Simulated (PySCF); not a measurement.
# GeH2Cl (SMILES [Cl][GeH2]): UBP86/aug-cc-pVDZ

Aim: the vertical ionisation energy of GeH2Cl at UBP86/aug-cc-pVDZ, from 2 runs. 

Program for the calculation: PySCF 2.14.0.

### Step 1. The structure to begin with

GeH2Cl has 4 atoms, charge 0, and is taken as a doublet. SMILES: `[Cl][GeH2]`. The shape is that of a PBE0-D4/def2-TZVP optimisation.

Bond lengths: Cl1–Ge2 2.156 Å, Ge2–H3 1.546 Å, Ge2–H4 1.546 Å. Angles: Cl1–Ge2–H3 106.8°, Cl1–Ge2–H4 106.8°, H3–Ge2–H4 112.3°.

### Step 2. A single-point energy at UBP86/aug-cc-pVDZ

Input file calc.py:

```python
from pyscf import gto, dft

mol = gto.Mole()
mol.atom = '''
Cl    -2.953453     0.576744     1.877443
Ge     0.201634    -0.852455    -0.267585
H      0.137383     0.490573    -2.861423
H      2.614247    -0.214862     1.251566
'''
mol.unit = 'bohr'
mol.basis = 'aug-cc-pvdz'
mol.max_memory = 1860
mol.verbose = 4
mol.spin = 1
mol.build()

calc0 = dft.UKS(mol, xc='bp86')
calc0.grids.level = 7
calc0.conv_tol = 1e-10
calc0.kernel()
if not calc0.converged:
    calc0 = calc0.newton().run(calc0.mo_coeff, calc0.mo_occ)

energy = calc0.e_tot
print('Final energy', energy)
```

Run with:

```sh
$ OMP_NUM_THREADS=1 python calc.py
```

Output:

```text
PySCF version 2.14.0

[INPUT] num. atoms = 4
[INPUT] num. electrons = 51
[INPUT] charge = 0
[INPUT] spin (= nelec alpha-beta = 2S) = 1
[INPUT] symmetry False subgroup None
[INPUT] Mole.unit = bohr
[INPUT] Symbol           X                Y                Z      unit          X                Y                Z       unit  Magmom
[INPUT]  1 Cl    -1.562900021123   0.305199781335   0.993500050401 AA   -2.953453000000   0.576744000000   1.877443000000 Bohr   0.0
[INPUT]  2 Ge     0.106700117747  -0.451099759335  -0.141599883984 AA    0.201634000000  -0.852455000000  -0.267585000000 Bohr   0.0
[INPUT]  3 H      0.072699952768   0.259600051893  -1.514199842402 AA    0.137383000000   0.490573000000  -2.861423000000 Bohr   0.0
[INPUT]  4 H      1.383399936116  -0.113700073893   0.662300205162 AA    2.614247000000  -0.214862000000   1.251566000000 Bohr   0.0

nuclear repulsion = 161.647284054357
number of shells = 27
number of NR pGTOs = 158
number of NR cGTOs = 81
basis = aug-cc-pvdz
ecp = {}

******** <class 'pyscf.dft.uks.UKS'> ********
method = UKS
initial guess = minao
damping factor = 0
level_shift factor = 0
DIIS = <class 'pyscf.scf.diis.CDIIS'>
diis_start_cycle = 1
diis_space = 8
diis_damp = 0
SCF conv_tol = 1e-10
SCF conv_tol_grad = None
SCF max_cycles = 50
direct_scf = True
direct_scf_tol = 1e-13
number electrons alpha = 26  beta = 25
XC library pyscf.dft.libxc version 7.0.0
    S. Lehtola, C. Steigemann, M. J.T. Oliveira, and M. A.L. Marques.,  SoftwareX 7, 1–5 (2018)
XC functionals = bp86
    A. D. Becke.,  Phys. Rev. A 38, 3098 (1988)
    J. P. Perdew.,  Phys. Rev. B 33, 8822 (1986)
radial grids:
    Treutler-Ahlrichs [JCP 102, 346 (1995); DOI:10.1063/1.469408] (M4) radial grids

becke partition: Becke, JCP 88, 2547 (1988); DOI:10.1063/1.454033
pruning grids: <function nwchem_prune>
grids dens level: 7
symmetrized grids: False
atomic radii adjust function: <function treutler_atomic_radii_adjust>
small_rho_cutoff = 0
Set gradient conv threshold to 1e-05
tot grids = 272560
init E= -2538.12774919862
[... the frontier-level lines of each cycle are left out ...]


cycle= 1 E= -2538.65339774647  delta_E= -0.526  |g|= 0.231  |ddm|= 1.17
cycle= 2 E= -2538.53575217951  delta_E= 0.118  |g|= 0.466  |ddm|= 0.735
cycle= 3 E= -2538.68033564463  delta_E= -0.145  |g|= 0.0605  |ddm|= 0.525
cycle= 4 E= -2538.68303747712  delta_E= -0.0027  |g|= 0.0122  |ddm|= 0.106
cycle= 5 E= -2538.68312834426  delta_E= -9.09e-05  |g|= 0.00368  |ddm|= 0.0235
cycle= 6 E= -2538.68314002957  delta_E= -1.17e-05  |g|= 0.00114  |ddm|= 0.00597
cycle= 7 E= -2538.68314084037  delta_E= -8.11e-07  |g|= 0.000224  |ddm|= 0.00122
cycle= 8 E= -2538.68314089621  delta_E= -5.58e-08  |g|= 5.23e-05  |ddm|= 0.000433
cycle= 9 E= -2538.68314089855  delta_E= -2.34e-09  |g|= 1.11e-05  |ddm|= 8.48e-05
cycle= 10 E= -2538.68314089865  delta_E= -1e-10  |g|= 5.3e-06  |ddm|= 2.08e-05
cycle= 11 E= -2538.68314089868  delta_E= -2.36e-11  |g|= 9.99e-07  |ddm|= 6.17e-06
Extra cycle  E= -2538.68314089865  delta_E= 2.32e-11  |g|= 1.22e-06  |ddm|= 2.93e-06
converged SCF energy = -2538.68314089865  <S^2> = 0.75129849  2S+1 = 2.0012981
Final energy -2538.683140898655
```

It took 34 s on 1 thread of Arm Neoverse V1, shared host; peak memory 0.44 GiB.

### Step 3. The singlet cation at the same level

Input file run.py:

```python
from pyscf import gto, dft

mol = gto.M(
    atom='''
Cl    -2.953453     0.576744     1.877443
Ge     0.201634    -0.852455    -0.267585
H      0.137383     0.490573    -2.861423
H      2.614247    -0.214862     1.251566
''',
    spin=0,
    verbose=3,
    basis='aug-cc-pvdz',
    unit='bohr',
    charge=1,
    max_memory=1860,
)

calc0 = dft.RKS(mol, xc='bp86')
calc0.grids.level = 7
calc0.conv_tol = 1e-10
calc0.kernel()
if not calc0.converged:
    calc0 = calc0.newton().run(calc0.mo_coeff, calc0.mo_occ)

etot = calc0.e_tot
print('E(%s) = %.9f' % ('BP86', etot))
```

Run with:

```sh
$ OMP_NUM_THREADS=1 python run.py
```

Output:

```text
converged SCF energy = -2538.35599556467
E(BP86) = -2538.355995565
```

Wall time 20 s (1 thread of Arm Neoverse V1, shared host); peak memory 0.41 GiB.

### Step 4. Results

Level: UBP86/aug-cc-pVDZ.

```
                                          quantity           value
                      doublet GeH2Cl: total energy  -2538.68314 Eh
                     doublet GeH2Cl: dipole moment          1.65 D
doublet GeH2Cl: HOMO energy (highest over α and β)        -5.64 eV
 doublet GeH2Cl: LUMO energy (lowest over α and β)        -4.41 eV
                              doublet GeH2Cl: ⟨S²⟩           0.751
                      singlet cation: total energy  -2538.35600 Eh
                       singlet cation: HOMO energy       -14.00 eV
                       singlet cation: LUMO energy       -12.11 eV
                     singlet cation: HOMO–LUMO gap         1.89 eV
vertical ionisation energy (to the singlet cation)        8.902 eV
```

What this shows: Removing an electron at fixed nuclei costs 8.90 eV (205 kcal/mol). Only the singlet of the ionised species was computed; a triplet could lie lower. Mulliken charges (singlet cation) run from -0.04 on Cl1 to +0.56 on Ge2; in a basis this large or diffuse they mean little.
